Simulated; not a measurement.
# Ta: a line through an energy map, part 2 of 2

One line of a two-coordinate grid on Ta (Fm-3m, No. 225; 4 atoms in the cell): slide along a1 is varied, at slide along a2 = 0.417.

DFT PBE, scalar-relativistic, plane waves, PAW.

## 10. Grid point (4/12, 5/12) of the map's two axes

Input file input.yaml:

```yaml
crystal:
  lattice:
    - [-2.1115095939, -2.1115095939, 0.0]
    - [2.1115095939, -2.1115095939, 0.0]
    - [0.1759591328, -1.5836321954, 8.4460383756]
  atoms:
    - { symbol: Ta, position: [-0.2916666667, -0.3645833333, 0.875] }
    - { symbol: Ta, position: [0.4583333333, 0.4479166667, 0.125] }
    - { symbol: Ta, position: [-0.125, -0.15625, 0.375] }
    - { symbol: Ta, position: [0.2916666667, 0.2395833333, 0.625] }
basis:
  ecutwfc: 420
kpoints:
  mp_grid: { grid: [15, 15, 5] }
hamiltonian:
  xc: pbe
scf:
  occupations: { method: gaussian, width: 0.15 }
output:
  forces: true
  stress: true
  eigenvalues: true
  write_density: true
  write_potential: true
  elf: true
  volumetric_format: npy
```

Command:

```console
> dft run input.yaml --threads 2 --pin off --max-ram 4096MiB --backend cpu --events-out ev --progress --plain --runs-dir out
```

Standard output:

```text
Warning: RAYON_NUM_THREADS=2 ignored (pool sized by the plan → 2); use --threads N
Engine: dft, aarch64-unknown-linux-gnu
Pseudopotentials: kind: paw
Pseudopotential: Ta, paw, valence charge 13, recommended cutoff 420 eV (normal), Ta.paw
Functional definition: PBE
  parameter kappa = 0.804
  parameter beta = 0.06672455060314922
  exchange = pbe_x(kappa = kappa, mu = beta*pi^2/3)
  correlation = pbe_c(beta = beta)
Crystal: 4 atoms, lattice volume = 75.313 Å³
Basis set: ecut = 420 eV, 1425 PW (Γ), exchange–correlation on 40×40×120 points (8 copies of the dense FFT grid, shifted against one another)
Bands: 32, of which v1, the nominal top of the filled ones, is band 26 counted from 1 (25 counted from 0)
Symmetry: 2 space group operations
Space group: P-1 (ITA 2), of the structure as read, at distance tolerance 4.2e-5 Å
k-points: 563 of 1125
Non-local potential: Ta, projectors of the file, l = 0: 3, l = 1: 2, l = 2: 2, l = 3: 1
PAW form: soft (Blöchl's): semilocal exchange-correlation on the pseudo side does not see the compensation charge
PAW one-centre angular grid: Ta, 590 points (default); XC on 64 Gauss nodes
Initial density: superposition of atomic densities (neutral atoms: chi_scale 0, normalization atom), corrected by the library's trained network
Initial wavefunctions: pseudopotential atomic-orbital guess
Functional: x = pbe(κ = 0.804, μ = 0.2195149727645171), c = pbe(β = 0.06672455060314922)
SCF iter   1: F=—  HF=-39725.954373 eV  |F-HF|=—  |Δ(HF+E_count)|=         —  Δρ=1.17e-2  dr2=6.28e-1  ethr=1.77e-3  ⟨swp⟩=4.2  Hψ=72689  notcnv=0
preconditioner: auto → Kerker (q_TF=auto, 2.565 Å⁻¹)  [metal: Δε(μ)=0.000 eV  Ē_g=4.005 eV  σ=0.150 eV  W_gap=0.00  n_scr=22 (ndim 8)  ℏωp=19.1 eV  f_vac=0.000  D(μ)=4.44/eV (n_scr^D=48)]
SCF iter   2: F=—  HF=-39725.928532 eV  |F-HF|=—  |Δ(HF+E_count)|=   2.58e-2  Δρ=6.25e-3  dr2=1.81e-1  ethr=1.21e-3  ⟨swp⟩=1.0  Hψ=22520  notcnv=0  defer=4
SCF iter   3: F=—  HF=-39725.917732 eV  |F-HF|=—  |Δ(HF+E_count)|=   1.08e-2  Δρ=8.17e-4  dr2=1.07e-3  ethr=3.48e-4  ⟨swp⟩=1.2  Hψ=17833  notcnv=0  defer=4
SCF iter   4: F=—  HF=-39725.917543 eV  |F-HF|=—  |Δ(HF+E_count)|=   1.89e-4  Δρ=1.41e-4  dr2=1.88e-5  ethr=2.06e-6  ⟨swp⟩=2.1  Hψ=22861  notcnv=0  defer=4
SCF iter   5: F=—  HF=-39725.917521 eV  |F-HF|=—  |Δ(HF+E_count)|=   2.13e-5  Δρ=3.01e-5  dr2=1.18e-6  ethr=3.62e-8  ⟨swp⟩=2.4  Hψ=29479  notcnv=0  defer=5
SCF iter   6: F=-39725.917521 eV  HF=-39725.917521 eV  |F-HF|=1.95e-8  |Δ(HF+E_count)|=   1.15e-7  Δρ=6.51e-6  dr2=4.68e-8  ethr=1.92e-10  ⟨swp⟩=12.4  Hψ=128143  notcnv=0
SCF 1 converged in 6 iterations: F = -39725.917521 eV  dr2 = 4.68e-8
SCF converged after 6 iterations
Free energy (F): -39725.917521 eV
Harris-Foulkes:  -39725.917521 eV  (|F-HF|=1.95e-8)
Internal energy: -39725.868929 eV  (E = F + TS)
E sigma→0 (E₀):  -39725.893225 eV
Entropy (-TS):   -0.048593 eV (-12.148 meV/atom)
Fermi energy:    17.979818 eV
--- Per-component energies (eV) ---
  E_band       = -466.453359
  E_kinetic    = 1466.766783
  E_local      = -2413.263406  (includes V_loc(G=0)·N_el)
  E_nonlocal   = 62.119965
  E_hartree    = 843.393343
  E_xc         = -873.493486
  E_vxc        = -815.724506  (∫ρ·V_xc dr)
  E_paw        = -33587.768961  (= ΣΔE_a)
  E_vpaw       = -453.137471  (= ΣTr[D̂ρ^β])
  E_aug_tail   = 0.000649  (compensation charges beyond the density's cutoff)
  E_ewald      = -5223.623816
  E_smearing   = -0.048593  (= −TS)
  E_closure    = 0.000000  (closes the sum)
  Σ components = -39725.917521   (vs F -39725.917521, Δ=0.00e0)
--- Forces (eV/Å), atoms counted from 1 ---
  atom   1  Ta    -0.64442236    -2.54524143    -5.02759560
  atom   2  Ta     0.64442236     2.54524143     5.02759560
  atom   3  Ta    -0.11297430    -0.25627390    -0.14022742
  atom   4  Ta     0.11297430     0.25627390     0.14022742
  max |Σ_I F_I| component: 0.00e0 eV/Å
--- Stress (GPa, compression-positive) ---
       -3.550680      -0.511796       1.419619
       -0.511796      -1.356963       9.158910
        1.419619       9.158909      28.198605
  P = ⅓ Tr σ = 7.7637 GPa (77.637 kbar)
--- Band table (eV; the first three rows and the last of 563) ---
  k-point 0: bands = ["-49.6725", "-49.6122", "-49.4621", "-48.9626", "-17.6835", "-16.3612", "-16.0061", "-15.9925", "-15.9812", "-15.8710", "-15.8474", "-15.6796", "-15.6425", "-15.2858", "-15.2626", "-14.3395", "10.0627", "12.5843", "12.7419", "14.1052", "14.9582", "15.2559", "16.9218", "17.2727", "17.5903", "18.1260", "18.9863", "19.0013", "19.0123", "20.0343", "20.9176", "21.2270"]
  k-point 1: bands = ["-49.6716", "-49.6136", "-49.4615", "-48.9626", "-17.6813", "-16.3857", "-16.0120", "-15.9978", "-15.9506", "-15.8576", "-15.8373", "-15.6901", "-15.6521", "-15.2835", "-15.2611", "-14.3439", "10.1933", "11.9400", "13.1777", "14.1752", "14.8414", "15.4694", "16.7392", "17.4833", "17.6265", "18.0552", "18.7486", "19.2362", "19.4811", "19.6466", "20.8245", "21.2804"]
  k-point 2: bands = ["-49.6702", "-49.6158", "-49.4607", "-48.9627", "-17.6776", "-16.4202", "-16.0202", "-16.0046", "-15.9061", "-15.8341", "-15.8195", "-15.7114", "-15.6697", "-15.2800", "-15.2588", "-14.3511", "10.5543", "11.2422", "13.3454", "14.3449", "14.7395", "15.8294", "16.3815", "17.6230", "17.7577", "18.0532", "18.7492", "19.3397", "19.8156", "20.0589", "20.1658", "20.9155"]
  k-point 562: bands = ["-49.6126", "-49.6067", "-49.4310", "-48.9373", "-17.6368", "-16.5674", "-16.5054", "-16.3419", "-16.1105", "-15.9155", "-15.8865", "-15.8681", "-15.7082", "-15.6142", "-15.2633", "-14.3444", "13.5119", "13.7141", "14.2327", "15.3319", "15.6209", "16.2573", "17.3124", "17.3936", "17.6235", "17.8142", "17.9917", "18.5073", "18.8685", "19.3781", "19.6244", "20.4267"]
```

Wall time 37 s (2 threads of Arm Neoverse V1, shared host); peak memory 1 GiB.

Density in a lattice plane of the grid's cell (edges 2.99 and 8.60 Å, at 0.240 of the third edge), which holds Ta.

Values in e/Å³, 12 rows by 6 columns:
```
0.16 0.14 0.17 0.27 0.38 0.27
0.21 0.18 0.19 0.24 0.31 0.28
0.29 0.41 0.43 0.30 0.26 0.26
0.98 4.00 4.33 2.04 0.32 0.28
0.68 3.68 4.49 2.63 0.40 0.28
0.28 0.35 0.49 0.35 0.28 0.27
0.28 0.21 0.19 0.20 0.25 0.32
0.31 0.21 0.18 0.19 0.24 0.35
0.26 0.28 0.37 0.37 0.28 0.26
0.23 0.51 2.14 2.57 0.80 0.25
0.17 0.27 1.23 1.99 0.77 0.23
0.15 0.15 0.22 0.34 0.33 0.22
```
Columns run along the first of these edges and rows up along the second, over one cell in 6 and 12 even steps from the bottom left corner. Atoms in the plane (fractional): Ta at (0.29, 0.62).

ELF in the same plane.

Values, 12 rows by 6 columns:
```
0.20 0.35 0.32 0.26 0.26 0.19
0.37 0.51 0.49 0.37 0.31 0.30
0.27 0.19 0.20 0.31 0.58 0.55
0.43 0.67 0.55 0.61 0.22 0.32
0.31 0.70 0.52 0.68 0.23 0.41
0.46 0.21 0.21 0.21 0.48 0.66
0.32 0.39 0.48 0.44 0.34 0.32
0.21 0.27 0.41 0.37 0.25 0.24
0.42 0.32 0.25 0.24 0.30 0.43
0.38 0.24 0.63 0.67 0.31 0.26
0.31 0.12 0.45 0.60 0.30 0.20
0.33 0.27 0.25 0.34 0.38 0.35
```
Columns run along the first of these edges and rows up along the second, over one cell in 6 and 12 even steps from the bottom left corner. Atoms in the plane (fractional): Ta at (0.29, 0.62).

Both are smooth fields of the valence electrons: close to the nuclei they are not physical.

Maxima of ELF outside the ion cores: 0.70 between the atoms, 1.7 Å from Ta; 0.53 on the Ta–Ta line, 1.6 Å from Ta.

That is 3.86 J/m² from the zero.

## 11. Grid point (5/12, 5/12) of the map's two axes

Input file input.yaml:

```yaml
crystal:
  lattice:
    - [-2.1115095939, -2.1115095939, 0.0]
    - [2.1115095939, -2.1115095939, 0.0]
    - [0.0, -1.7595913283, 8.4460383756]
  atoms:
    - { symbol: Ta, position: [-0.3645833333, -0.3645833333, 0.875] }
    - { symbol: Ta, position: [0.4479166667, 0.4479166667, 0.125] }
    - { symbol: Ta, position: [-0.15625, -0.15625, 0.375] }
    - { symbol: Ta, position: [0.2395833333, 0.2395833333, 0.625] }
basis:
  ecutwfc: 420
kpoints:
  mp_grid: { grid: [15, 15, 5] }
hamiltonian:
  xc: pbe
scf:
  occupations: { method: gaussian, width: 0.15 }
output:
  forces: true
  stress: true
  eigenvalues: true
```

Command:

```console
> dft run input.yaml --threads 2 --pin off --max-ram 4096MiB --backend cpu --events-out ev --progress --plain --runs-dir out
```

Standard output, shortened:

```text
[...]
SCF converged after 6 iterations
Free energy (F): -39725.456243 eV
[...]
E sigma→0 (E₀):  -39725.433360 eV
Entropy (-TS):   -0.045766 eV (-11.441 meV/atom)
Fermi energy:    17.964490 eV
[...]
--- Forces (eV/Å), atoms counted from 1 ---
  atom   1  Ta     0.00000000    -2.21399170    -6.52092547
  atom   2  Ta     0.00000000     2.21399170     6.52092547
  atom   3  Ta     0.00000000    -0.18127654    -0.33744412
  atom   4  Ta     0.00000000     0.18127654     0.33744412
[...]
--- Stress (GPa, compression-positive) ---
       -2.905444       0.000000       0.000000
        0.000000      -1.546707       8.994706
        0.000000       8.994706      32.779832
  P = ⅓ Tr σ = 9.4426 GPa (94.426 kbar)
--- Band table (eV; the first three rows and the last of 304) ---
[...]
```

It took 15 s on 2 threads of Arm Neoverse V1, shared host; peak memory 0.71 GiB.

On the map this point reads 4.69 J/m².

## 12. What came out

What follows sums up all 2 parts.

| slide along a1 | step | energy (J/m²) | slope (J/m² per unit fraction) | pressure (GPa) | largest force on an atom (eV/Å) |
| --- | --- | --- | --- | --- | --- |
| 0.000 | 3 | 1.85 | 0.0 | 4.41 | 2.30 |
| 0.083 | 5 | 1.96 | 2.8 | 4.35 | 2.50 |
| 0.167 | 7 | 2.33 | 6.1 | 4.76 | 3.18 |
| 0.250 | 8 | 2.99 | 9.5 | 5.99 | 4.31 |
| 0.333 | 10 | 3.86 | 11.0 | 7.76 | 5.67 |
| 0.417 | 11 | 4.69 | 8.0 | 9.44 | 6.89 |
| 0.500 | – | 5.05 | 0.0 | 10.20 | 7.45 |
| 0.583 | – | 4.69 | −8.0 | 9.44 | 6.89 |
| 0.667 | – | 3.86 | −11.0 | 7.76 | 5.67 |
| 0.750 | – | 2.99 | −9.5 | 5.99 | 4.31 |
| 0.833 | – | 2.33 | −6.1 | 4.76 | 3.18 |
| 0.917 | – | 1.96 | −2.8 | 4.35 | 2.50 |

Energies count from the perfect crystal. Rows without a step come from runs not printed here or follow by symmetry. Slopes come from the forces (and the stress, where the cell changes), not from differences of energies.

```tsv
run	outcome
step 4, run with symmetry.detect false, xc rpbe, occupations.method cold, occupations.width 0.3, ecutwfc left out (against step 3)	converged; the pressure goes from 4.4 to 7.7 GPa; the largest force goes from 2.30 to 2.36 eV/Å
step 6, run with ecutwfc 350 eV, xc rpbe, hubbard.sites [{species: Ta, l: d, u_eff: 6.0}], hubbard.double_counting amf (against step 5)	converged; the pressure goes from 4.3 to 10.8 GPa; the largest force goes from 2.50 to 2.42 eV/Å
step 9, run with mp_grid.grid [12, 12, 4], occupations.width 0.025 (against step 8)	-0.6 meV/atom
```

In words: Along the line the energy is lowest at 0.000, 1.85 J/m² from the zero. The highest point computed, at 0.500, lies 3.21 J/m² above the lowest. This is one cut through a surface in two coordinates; the map's lowest point lies off it. With the other coordinates free, the energies away from the reference would be the same or lower. Spin-orbit coupling is left out for Ta.
